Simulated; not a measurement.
# InGaP2: how settings move the results, part 3 of 3

Aim, for InGaP2: relax the cell with several choices of dispersion correction.

DFT r2SCAN, scalar-relativistic, plane waves, PAW for the base; runs at other levels say so in their headings and inputs. Steps at another level of theory say so in their titles or inputs.

### Step 5. Relaxing with dispersion correction r2SCAN, rVV10

The input, input.yaml:

```yaml
crystal:
  lattice:
    - [2.0273717651, 1.1705036343, 6.6343427726]
    - [-2.0273717651, 1.1705036343, 6.6343427726]
    - [0.0, -2.3410072687, 6.6343427726]
  atoms:
    - { symbol: In, position: [0.500247, 0.500247, 0.500247] }
    - { symbol: Ga, position: [0.000219, 0.000219, 0.000219] }
    - { symbol: P, position: [0.119575, 0.119575, 0.119575] }
    - { symbol: P, position: [0.629958, 0.629958, 0.629958] }
basis:
  ecutwfc: 500
kpoints:
  mp_grid: { grid: [12, 12, 12] }
hamiltonian:
  xc: r2scan
  dispersion: rvv10
scf:
  occupations: { method: gaussian, width: 0.02 }
output:
  forces: true
  stress: true
  eigenvalues: true
relax:
  adjacent_minimum: "off"
  f_tol: 0.01
  max_steps: 60
  cell: { stress_tol: 0.05 }
```

Run with:

```console
$ dft run input.yaml --threads 1 --pin off --max-ram 2560MiB --backend cpu --events-out ev --progress --plain --runs-dir out
```

The program printed:

```text
Warning: RAYON_NUM_THREADS=1 ignored (pool sized by the plan → 1); use --threads N
basis.fft_grid_basis auto: the FFT boxes are laid along the combinations [[1, 0, -1], [0, 1, -1], [0, 0, 1]] of the cell's own vectors, 4.055, 4.055 and 7.035 Å long. The dense box has 36×36×60 points. Along the cell's own vectors, as sized, it would have 60×60×60, 2.78 times as many. Of the 6 symmetry operations that the crystal satisfies within crystal.symmetry.tolerance (time reversal apart; of a slab, those that keep its plane) the dense box along the cell's own vectors carries 6, and the one as laid loses 4 of those. basis.fft_grid_basis: typed keeps the cell's own vectors: state it where this run's energies or levels are differenced outside the engine with another run's, or held beside a run that keeps those vectors.
Engine: dft, x86_64-unknown-linux-gnu
Pseudopotentials: kind: paw
Pseudopotential: In, paw, valence charge 13, recommended cutoff 500 eV (meta_gga), In.paw
Pseudopotential: Ga, paw, valence charge 13, recommended cutoff 500 eV (meta_gga), Ga.paw
Pseudopotential: P, paw, valence charge 5, recommended cutoff 500 eV (meta_gga), P.paw
Functional definition: r2SCAN+rVV10
  parameter k0 = 0.174
  parameter k1 = 0.065
  parameter a1 = 4.9479
  exchange = r2scan_x(k0 = k0, k1 = k1, a1 = a1)
  correlation = r2scan_c + rvv10(11.95, 0.0093)
Crystal: 4 atoms, lattice volume = 94.462 Å³
Basis set: ecut = 500 eV, 2437 PW (Γ), FFT grids on a1−a3, a2−a3, a3, exchange–correlation on 144×144×240 points (64 copies of the dense FFT grid, shifted against one another)
Bands: 22, of which v1, the nominal top of the filled ones, is band 18 counted from 1 (17 counted from 0)
Symmetry: 6 space group operations
Space group: R3m (ITA 160), of the structure as read, at distance tolerance 4.6e-5 Å
k-points: 189 of 1728 (time reversal used)
Non-local potential: In, projectors of the file, l = 0: 2, l = 1: 2, l = 2: 2, l = 3: 2
Non-local potential: Ga, projectors of the file, l = 0: 2, l = 1: 2, l = 2: 3, l = 3: 1
Non-local potential: P, projectors of the file, l = 0: 2, l = 1: 2, l = 2: 2
PAW form: soft (Blöchl's): semilocal exchange-correlation on the pseudo side does not see the compensation charge
rVV10 density: all electrons in the spheres
PAW frozen core: In, regenerated for the run's functional (the file was generated under x = pbe(κ = 0.804, μ = 0.2195149727645171), c = pbe(β = 0.06672455060314922))
PAW frozen core: Ga, regenerated for the run's functional (the file was generated under x = pbe(κ = 0.804, μ = 0.2195149727645171), c = pbe(β = 0.06672455060314922))
PAW frozen core: P, regenerated for the run's functional (the file was generated under x = pbe(κ = 0.804, μ = 0.2195149727645171), c = pbe(β = 0.06672455060314922))
PAW one-centre angular grid: In, 590 points (default); XC on 289 of its mesh's 2783 points in the sphere
PAW one-centre angular grid: Ga, 590 points (default); XC on 160 Gauss nodes
PAW one-centre angular grid: P, 302 points (default); XC on 160 Gauss nodes
Initial density: superposition of atomic densities (neutral atoms: chi_scale 0, normalization atom), corrected by the library's trained network
Initial wavefunctions: pseudopotential atomic-orbital guess
Functional: x = r2scan, c = r2scan + rvv10(b = 11.95, C = 0.0093); τ floored in thin density (d = 2e-4 eV/Å³)
SCF iter   1: F=—  HF=-10917.916080 eV  |F-HF|=—  |Δ(HF+E_count)|=         —  Δρ=7.65e-3  dr2=4.44e-2  dr2_τ=1.62e-2  ethr=1.77e-3  ⟨swp⟩=6.7  Hψ=22611  notcnv=0
preconditioner: auto → Resta (q_TF=auto, 2.323 Å⁻¹)  ε∞=3.6  [insulator: Δε(μ)=0.893 eV  Ē_g=14.174 eV  σ=0.020 eV  W_gap=1.00  n_scr=22 (ndim 8)  ℏωp=22.9 eV  f_vac=0.021  D(μ)=0.00/eV (n_scr^D=0)  ε∞_Penn≈3.6]
SCF iter   2: F=—  HF=-10917.925761 eV  |F-HF|=—  |Δ(HF+E_count)|=   9.68e-3  Δρ=2.36e-3  dr2=4.69e-3  dr2_τ=2.08e-4  ethr=1.23e-4  ⟨swp⟩=3.0  Hψ=10358  notcnv=0
SCF iter   3: F=—  HF=-10917.925022 eV  |F-HF|=—  |Δ(HF+E_count)|=   7.39e-4  Δρ=1.65e-3  dr2=1.70e-3  dr2_τ=3.13e-5  ethr=1.30e-5  ⟨swp⟩=2.0  Hψ=8317  notcnv=0
SCF iter   4: F=—  HF=-10917.925002 eV  |F-HF|=—  |Δ(HF+E_count)|=   2.01e-5  Δρ=3.65e-4  dr2=1.50e-4  dr2_τ=4.20e-6  ethr=4.71e-6  ⟨swp⟩=3.0  Hψ=8192  notcnv=0
SCF iter   5: F=—  HF=-10917.925014 eV  |F-HF|=—  |Δ(HF+E_count)|=   1.18e-5  Δρ=8.38e-5  dr2=8.25e-6  dr2_τ=3.51e-7  ethr=4.16e-7  ⟨swp⟩=3.0  Hψ=8153  notcnv=0
SCF iter   6: F=—  HF=-10917.925034 eV  |F-HF|=—  |Δ(HF+E_count)|=   2.05e-5  Δρ=1.88e-5  dr2=6.25e-7  dr2_τ=2.03e-8  ethr=2.29e-8  ⟨swp⟩=2.5  Hψ=7347  notcnv=0
SCF iter   7: F=-10917.925034 eV  HF=-10917.925034 eV  |F-HF|=1.02e-9  |Δ(HF+E_count)|=   8.80e-8  Δρ=5.26e-6  dr2=2.92e-8  dr2_τ=2.71e-9  ethr=2.78e-10  ⟨swp⟩=7.9  Hψ=21860  notcnv=0
SCF 1 converged in 7 iterations: F = -10917.925034 eV  dr2 = 2.92e-8
relax step   1: F+E_penalty+E_count = -10917.92503444 eV  Δ(F+E_penalty+E_count) = +0.000e0 eV  max|allowed force component| = 4.671e-2 eV/Å  Δτ_max = 0.0000 Å  P = -2.656 GPa  Ω = 94.462 Å³  (7 SCF iters, dr2 threshold 1.00e-7 eV, accepted)
Crystal: 4 atoms, lattice volume = 90.844 Å³
Basis set: ecut = 500 eV, 2315 PW (Γ), FFT grids on a1−a3, a2−a3, a3, exchange–correlation on 144×144×240 points (64 copies of the dense FFT grid, shifted against one another)
rVV10 density: all electrons in the spheres
Initial density: handed on by an earlier stage of this run
Initial wavefunctions: those handed on with the density
iter 1 solved again at ethr=9.32e-6 eV; its pass at ethr=3.10e-3 eV (dr2=3.36e-3 eV) is discarded
SCF iter   1: F=—  HF=-10917.915462 eV  |F-HF|=—  |Δ(HF+E_count)|=         —  Δρ=1.60e-3  dr2=3.23e-3  dr2_τ=1.33e-2  ethr=9.32e-6  ⟨swp⟩=2.0  Hψ=27357  notcnv=0
preconditioner: auto → Resta (q_TF=auto, 2.338 Å⁻¹)  ε∞=3.7  [insulator: Δε(μ)=1.100 eV  Ē_g=14.228 eV  σ=0.020 eV  W_gap=1.00  n_scr=22 (ndim 8)  ℏωp=23.4 eV  f_vac=0.004  D(μ)=0.00/eV (n_scr^D=0)  ε∞_Penn≈3.7]
SCF iter   2: F=—  HF=-10917.953708 eV  |F-HF|=—  |Δ(HF+E_count)|=   3.82e-2  Δρ=1.27e-3  dr2=2.39e-3  dr2_τ=2.08e-5  ethr=8.97e-6  ⟨swp⟩=3.3  Hψ=8887  notcnv=0
SCF iter   3: F=—  HF=-10917.953307 eV  |F-HF|=—  |Δ(HF+E_count)|=   4.01e-4  Δρ=4.59e-4  dr2=2.52e-4  dr2_τ=8.87e-6  ethr=6.65e-6  ⟨swp⟩=2.0  Hψ=5820  notcnv=0
SCF iter   4: F=—  HF=-10917.953350 eV  |F-HF|=—  |Δ(HF+E_count)|=   4.31e-5  Δρ=1.86e-4  dr2=2.54e-5  dr2_τ=6.96e-7  ethr=6.99e-7  ⟨swp⟩=2.0  Hψ=7560  notcnv=0
SCF iter   5: F=—  HF=-10917.953351 eV  |F-HF|=—  |Δ(HF+E_count)|=   1.12e-6  Δρ=1.03e-4  dr2=1.40e-5  dr2_τ=1.37e-7  ethr=7.06e-8  ⟨swp⟩=2.0  Hψ=7497  notcnv=0
SCF iter   6: F=—  HF=-10917.953345 eV  |F-HF|=—  |Δ(HF+E_count)|=   6.80e-6  Δρ=6.50e-5  dr2=5.07e-6  dr2_τ=4.19e-8  ethr=3.88e-8  ⟨swp⟩=2.0  Hψ=7177  notcnv=0
SCF iter   7: F=—  HF=-10917.953344 eV  |F-HF|=—  |Δ(HF+E_count)|=   4.59e-7  Δρ=2.28e-5  dr2=5.96e-7  dr2_τ=7.72e-9  ethr=1.41e-8  ⟨swp⟩=2.1  Hψ=5075  notcnv=0
SCF iter   8: F=-10917.953344 eV  HF=-10917.953344 eV  |F-HF|=1.69e-8  |Δ(HF+E_count)|=   3.60e-8  Δρ=5.44e-6  dr2=4.44e-8  dr2_τ=5.12e-10  ethr=1.11e-9  ⟨swp⟩=6.0  Hψ=18028  notcnv=0
SCF 2 converged in 8 iterations: F = -10917.953344 eV  dr2 = 4.44e-8
relax step   2: F+E_penalty+E_count = -10917.95334411 eV  Δ(F+E_penalty+E_count) = -2.831e-2 eV  max|allowed force component| = 1.842e-1 eV/Å  Δτ_max = 0.0139 Å  P = +0.195 GPa  Ω = 90.844 Å³  energy of the carried Pulay correction = +5.938e-4 eV  (8 SCF iters, dr2 threshold 4.00e-7 eV, accepted)
Crystal: 4 atoms, lattice volume = 90.978 Å³
rVV10 density: all electrons in the spheres
iter 1 solved again at ethr=1.40e-6 eV; its pass at ethr=3.10e-3 eV (dr2=5.04e-4 eV) is discarded
SCF iter   1: F=—  HF=-10917.954755 eV  |F-HF|=—  |Δ(HF+E_count)|=         —  Δρ=6.73e-4  dr2=5.53e-4  dr2_τ=5.30e-4  ethr=1.40e-6  ⟨swp⟩=3.5  Hψ=25879  notcnv=0
preconditioner: auto → Resta (q_TF=auto, 2.338 Å⁻¹)  ε∞=3.7  [insulator: Δε(μ)=1.113 eV  Ē_g=14.212 eV  σ=0.020 eV  W_gap=1.00  n_scr=22 (ndim 8)  ℏωp=23.4 eV  f_vac=0.009  D(μ)=0.00/eV (n_scr^D=0)  ε∞_Penn≈3.7]
SCF iter   2: F=—  HF=-10917.955279 eV  |F-HF|=—  |Δ(HF+E_count)|=   5.25e-4  Δρ=3.71e-4  dr2=9.45e-5  dr2_τ=2.88e-6  ethr=1.40e-6  ⟨swp⟩=2.0  Hψ=6357  notcnv=0
SCF iter   3: F=—  HF=-10917.955318 eV  |F-HF|=—  |Δ(HF+E_count)|=   3.89e-5  Δρ=1.21e-4  dr2=1.05e-5  dr2_τ=2.96e-7  ethr=2.63e-7  ⟨swp⟩=2.6  Hψ=6022  notcnv=0
SCF iter   4: F=-10917.955322 eV  HF=-10917.955322 eV  |F-HF|=2.31e-7  |Δ(HF+E_count)|=   3.49e-6  Δρ=2.05e-5  dr2=3.53e-7  dr2_τ=2.12e-8  ethr=1.11e-9  ⟨swp⟩=6.2  Hψ=24180  notcnv=0
SCF 3 converged in 4 iterations: F = -10917.955322 eV  dr2 = 3.53e-7
relax step   3: F+E_penalty+E_count = -10917.95532159 eV  Δ(F+E_penalty+E_count) = -1.977e-3 eV  max|allowed force component| = 4.437e-2 eV/Å  Δτ_max = 0.0162 Å  P = +0.017 GPa  Ω = 90.978 Å³  energy of the carried Pulay correction = +5.714e-4 eV  (4 SCF iters, dr2 threshold 4.00e-7 eV, accepted)
Crystal: 4 atoms, lattice volume = 91.023 Å³
Basis set: ecut = 500 eV, 2327 PW (Γ), FFT grids on a1−a3, a2−a3, a3, exchange–correlation on 144×144×240 points (64 copies of the dense FFT grid, shifted against one another)
rVV10 density: all electrons in the spheres
iter 1 solved again at ethr=7.98e-8 eV; its pass at ethr=3.10e-3 eV (dr2=2.87e-5 eV) is discarded
SCF iter   1: F=—  HF=-10917.955401 eV  |F-HF|=—  |Δ(HF+E_count)|=         —  Δρ=1.70e-4  dr2=2.84e-5  dr2_τ=4.23e-5  ethr=7.98e-8  ⟨swp⟩=3.4  Hψ=25969  notcnv=0
preconditioner: auto → Resta (q_TF=auto, 2.337 Å⁻¹)  ε∞=3.7  [insulator: Δε(μ)=1.109 eV  Ē_g=14.211 eV  σ=0.020 eV  W_gap=1.00  n_scr=22 (ndim 8)  ℏωp=23.4 eV  f_vac=0.009  D(μ)=0.00/eV (n_scr^D=0)  ε∞_Penn≈3.7]
SCF iter   2: F=—  HF=-10917.955453 eV  |F-HF|=—  |Δ(HF+E_count)|=   5.24e-5  Δρ=1.07e-4  dr2=8.57e-6  dr2_τ=1.57e-7  ethr=7.90e-8  ⟨swp⟩=2.0  Hψ=5686  notcnv=0
SCF iter   3: F=—  HF=-10917.955453 eV  |F-HF|=—  |Δ(HF+E_count)|=   2.36e-7  Δρ=2.83e-5  dr2=8.30e-7  dr2_τ=3.44e-8  ethr=2.38e-8  ⟨swp⟩=2.6  Hψ=6875  notcnv=0
SCF iter   4: F=-10917.955453 eV  HF=-10917.955453 eV  |F-HF|=9.74e-8  |Δ(HF+E_count)|=   3.15e-8  Δρ=9.21e-6  dr2=6.72e-8  dr2_τ=2.41e-9  ethr=3.42e-10  ⟨swp⟩=5.0  Hψ=21423  notcnv=0
SCF 4 converged in 4 iterations: F = -10917.955453 eV  dr2 = 6.72e-8
relax step   4: F+E_penalty+E_count = -10917.95545315 eV  Δ(F+E_penalty+E_count) = -1.316e-4 eV  max|allowed force component| = 1.340e-3 eV/Å  Δτ_max = 0.0035 Å  P = -0.006 GPa  Ω = 91.023 Å³  energy of the carried Pulay correction = +5.638e-4 eV  (4 SCF iters, dr2 threshold 1.23e-7 eV, accepted)
rVV10 density: all electrons in the spheres
Initial wavefunctions: pseudopotential atomic-orbital guess (no wavefunctions were taken with the density)
iter 1 solved again at ethr=5.22e-7 eV; its pass at ethr=3.10e-3 eV (dr2=1.88e-4 eV) is discarded
SCF iter   1: F=—  HF=-10917.954982 eV  |F-HF|=—  |Δ(HF+E_count)|=         —  Δρ=3.53e-5  dr2=2.67e-7  dr2_τ=3.79e-7  ethr=5.22e-7  ⟨swp⟩=3.1  Hψ=34037  notcnv=0
eigensolver tolerance schedule: the retry pair's looser diagonalisation over-reported the residual by 701.20 of it (diagonalisation noise at 0.13 of the residual, at the tolerance the schedule requests for it); recorded, not acted on — ethr = c·dr2/N_el stays at c = 1.0e-1
preconditioner: auto → Resta (q_TF=auto, 2.337 Å⁻¹)  ε∞=3.7  [insulator: Δε(μ)=1.110 eV  Ē_g=14.212 eV  σ=0.020 eV  W_gap=1.00  n_scr=22 (ndim 8)  ℏωp=23.4 eV  f_vac=0.009  D(μ)=0.00/eV (n_scr^D=0)  ε∞_Penn≈3.7]
SCF iter   2: F=—  HF=-10917.954934 eV  |F-HF|=—  |Δ(HF+E_count)|=   4.77e-5  Δρ=2.49e-5  dr2=2.35e-7  dr2_τ=3.52e-8  ethr=7.43e-10  ⟨swp⟩=3.0  Hψ=8328  notcnv=0
SCF iter   3: F=—  HF=-10917.954935 eV  |F-HF|=—  |Δ(HF+E_count)|=   2.86e-7  Δρ=6.15e-6  dr2=1.55e-8  dr2_τ=3.13e-9  ethr=6.53e-10  ⟨swp⟩=2.0  Hψ=7302  notcnv=0
SCF iter   4: F=—  HF=-10917.954935 eV  |F-HF|=—  |Δ(HF+E_count)|=   1.10e-8  Δρ=1.46e-6  dr2=2.01e-9  dr2_τ=3.22e-11  ethr=4.30e-11  ⟨swp⟩=2.0  Hψ=7563  notcnv=0
SCF iter   5: F=—  HF=-10917.954935 eV  |F-HF|=—  |Δ(HF+E_count)|=  5.13e-10  Δρ=6.90e-7  dr2=2.55e-10  dr2_τ=5.23e-12  ethr=5.57e-12  ⟨swp⟩=2.0  Hψ=7554  notcnv=0
SCF iter   6: F=—  HF=-10917.954935 eV  |F-HF|=—  |Δ(HF+E_count)|=  1.82e-11  Δρ=2.03e-7  dr2=4.31e-11  dr2_τ=7.54e-13  ethr=1.00e-12  ⟨swp⟩=2.0  Hψ=7297  notcnv=0
SCF iter   7: F=-10917.954935 eV  HF=-10917.954935 eV  |F-HF|=0.00e0  |Δ(HF+E_count)|=  1.09e-11  Δρ=4.58e-8  dr2=1.91e-12  dr2_τ=1.11e-13  ethr=1.00e-12  ⟨swp⟩=6.0  Hψ=17905  notcnv=0
SCF 5 converged in 7 iterations: F = -10917.954935 eV  dr2 = 1.91e-12
relax step   5: F+E_penalty+E_count = -10917.95493473 eV  Δ(F+E_penalty+E_count) = +5.184e-4 eV  max|allowed force component| = 1.460e-3 eV/Å  Δτ_max = 0.0000 Å  P = -0.011 GPa  Ω = 91.023 Å³  stress off target by 1.88e-2 GPa  SCF on the basis re-selected at this cell (its energy is not comparable with the rows above)  (7 SCF iters)
basis re-selected at this cell: Δ(F+E_penalty+E_count) = +5.184e-4 eV, ΔP = -0.004 GPa vs the last step (what re-selecting the basis moved, of the pressure what is left beyond the Pulay correction that the steps carried, after the strain that the cell walked since its last selection, with what the two solves' SCF thresholds leave and, on support functions, any second-order correction that the steps lacked; it is no measure of the basis error at this ecutwfc). This SCF's stress stands 1.88e-2 GPa from its target on what of the cell is left free (relax.cell.stress_tol is 5.00e-2 GPa) and its largest allowed force component is 1.46e-3 eV/Å (relax.f_tol is 1.00e-2 eV/Å): within both
SCF converged after 7 iterations
Free energy (F): -10917.954935 eV
Harris-Foulkes:  -10917.954935 eV  (|F-HF|=0.00e0)
Internal energy: -10917.954935 eV  (E = F + TS)
E sigma→0 (E₀):  -10917.954935 eV
Fermi energy:    7.497030 eV
--- Per-component energies (eV) ---
  E_band       = -130.483458
  E_kinetic    = 498.221358
  E_local      = -3620.493795  (includes V_loc(G=0)·N_el)
  E_nonlocal   = 862.061445
  E_hartree    = 1582.367096
  E_xc         = -375.580233
  E_vxc        = -294.995178  (∫ρ·V_xc dr)
  E_paw        = -7341.580082  (= ΣΔE_a)
  E_vpaw       = -756.228662  (= ΣTr[D̂ρ^β])
  E_aug_tail   = -0.000004  (compensation charges beyond the density's cutoff)
  E_vtau       = 16.217122  (kinetic-family band-sum trace: ∫τ·v_τ [+ j·A + Jᵃ·Aᵃ] dr)
  E_ewald      = -2523.081511
  E_core_change = 0.130792  (= ΣΔE_core)
  E_smearing   = -0.000000  (= −TS)
  E_closure    = -0.000000  (closes the sum)
  Σ components = -10917.954935   (vs F -10917.954935, Δ=0.00e0)
--- Forces (eV/Å), atoms counted from 1 ---
  atom   1  In     0.00000000    -0.00000000     0.00145951
  atom   2  Ga     0.00000000    -0.00000000     0.00030923
  atom   3  P      0.00000000     0.00000000    -0.00096660
  atom   4  P      0.00000000     0.00000000    -0.00080304
  max |Σ_I F_I| component: 9.07e-7 eV/Å
--- Stress (GPa, compression-positive) ---
       -0.006475       0.000000       0.000000
        0.000000      -0.006475       0.000000
        0.000000       0.000000      -0.018798
  P = ⅓ Tr σ = -0.0106 GPa (-0.106 kbar)
--- Band table (eV; the first three rows and the last of 189) ---
  k-point 0: bands = ["-8.2995", "-8.2245", "-8.2245", "-8.1482", "-8.1482", "-7.8702", "-7.7982", "-7.7982", "-7.6267", "-7.6267", "-5.6649", "-3.6678", "0.4206", "5.6429", "5.6429", "6.7182", "6.9419", "6.9419", "8.0519", "9.0535", "11.0061", "11.0061"]
  k-point 1: bands = ["-8.2989", "-8.2276", "-8.2224", "-8.1491", "-8.1479", "-7.8723", "-7.8004", "-7.7927", "-7.6299", "-7.6261", "-5.5823", "-3.6135", "0.4744", "5.0644", "5.5465", "6.2385", "6.6388", "6.7743", "8.6459", "9.4788", "10.8883", "11.2504"]
  k-point 2: bands = ["-8.2977", "-8.2355", "-8.2168", "-8.1516", "-8.1468", "-7.8858", "-7.7979", "-7.7784", "-7.6383", "-7.6237", "-5.3411", "-3.4604", "0.6126", "4.0463", "5.0723", "5.3087", "6.3041", "6.3800", "9.3417", "10.0824", "10.7267", "11.6199"]
  k-point 188: bands = ["-8.2956", "-8.2234", "-8.2234", "-8.1472", "-8.1472", "-7.8815", "-7.8001", "-7.8001", "-7.6273", "-7.6273", "-5.0706", "-4.7119", "2.8661", "3.2034", "5.8647", "5.8647", "6.5425", "6.5425", "8.4974", "9.7935", "11.5003", "11.5003"]
--- Relaxed structure (4 steps of the walk, 4 accepted, 1 SCFs on fresh bases) ---
  F+E_penalty+E_count = -10917.95493473 eV   max|allowed force component| = 1.460e-3 eV/Å   (the final SCF, on the basis selected at the relaxed cell)
  cell:  # Å, volume = 91.0234 Å³
    - [1.999990817960606, 1.1546952371098327, 6.569109049296125]
    - [-1.999990817960606, 1.1546952371098327, 6.569109049296125]
    - [-1.3641772514141226e-33, -2.3093904742691738, 6.569109049287421]
  atoms:
    - { symbol: In, position: [0.5007064924548015, 0.5007064924548015, 0.5007064924548015] }
    - { symbol: Ga, position: [0.00016772142489681791, 0.00016772142489681791, 0.00016772142489681794] }
    - { symbol: P, position: [0.1192327783865195, 0.1192327783865195, 0.1192327783865195] }
    - { symbol: P, position: [0.6298920077337822, 0.6298920077337822, 0.6298920077337821] }
```

Wall time 7.6 min (1 thread of Intel Xeon Platinum 8259CL at 2.50GHz (Skylake/Cascade Lake), shared host); peak memory 1 GiB.

Relaxation path:

```
step  E - E(step 1) (eV/cell)  largest force component (eV/Å)  pressure (GPa)  volume (Å³)
   1                   0.0000                          0.0467           -2.66        94.46
   2                  -0.0283                          0.1842            0.20        90.84
   3                  -0.0303                          0.0444            0.02        90.98
   4                  -0.0304                          0.0013           -0.01        91.02
   5                  -0.0299                          0.0015           -0.01        91.02
```

Step 1 is the start. Step 5 repeats the geometry before it on a plane-wave basis chosen anew for that cell, so its energy need not be comparable with the rows above.

Lengths and angles in the start's conventional setting:

|  | before | after | change |
| --- | --- | --- | --- |
| a (Å) | 4.055 | 4.000 | -1.4 % |
| b (Å) | 4.055 | 4.000 | -1.4 % |
| c (Å) | 19.903 | 19.707 | -1.0 % |
| volume (Å³/atom) | 23.62 | 22.76 | -3.6 % |
| shortest distance (Å) | 2.376 | 2.346 | -1.2 % |
| space group (0.01 Å) | R3m | R3m | same |

Forces and stress were held to the start's 6 operations: a distortion of lower symmetry was not tested.

This run gives -2729.4887 eV/atom at zero smearing, volume 22.76 Å³/atom and a gap of 1.11 eV on the mesh.

### Step 6. Summary: the dispersion correction of a full relaxation

Each run relaxed cell and atoms to zero pressure from the same start. Lengths are those of the conventional cell, space group R3m.

```
dispersion correction  a (Å)   c (Å)  volume (Å³/atom)  volume against the start  gap on the mesh (eV)  CPU time
         r2SCAN, none  4.014  19.765             22.98                    -2.7 %                  1.08   6.7 min
       r2SCAN, D3(BJ)  3.995  19.683             22.67                    -4.0 %                  1.15   6.5 min
   r2SCAN, D3(BJ)+ATM  3.999  19.700             22.73                    -3.7 %                  1.14   7.8 min
        r2SCAN, rVV10  4.000  19.707             22.76                    -3.6 %                  1.11   7.6 min
```

CPU times come from a shared host, so they are rough.

### Step 7. What came out

What follows sums up all 3 parts.

| quantity | value |
| --- | --- |
| relaxed volume by dispersion correction (Å³/atom) | r2SCAN, none: 22.98; r2SCAN, D3(BJ): 22.67; r2SCAN, D3(BJ)+ATM: 22.73; r2SCAN, rVV10: 22.76 |

**Reading.** The relaxed volumes span 1.4 %, from r2SCAN, D3(BJ) (smallest) to r2SCAN, none (largest).
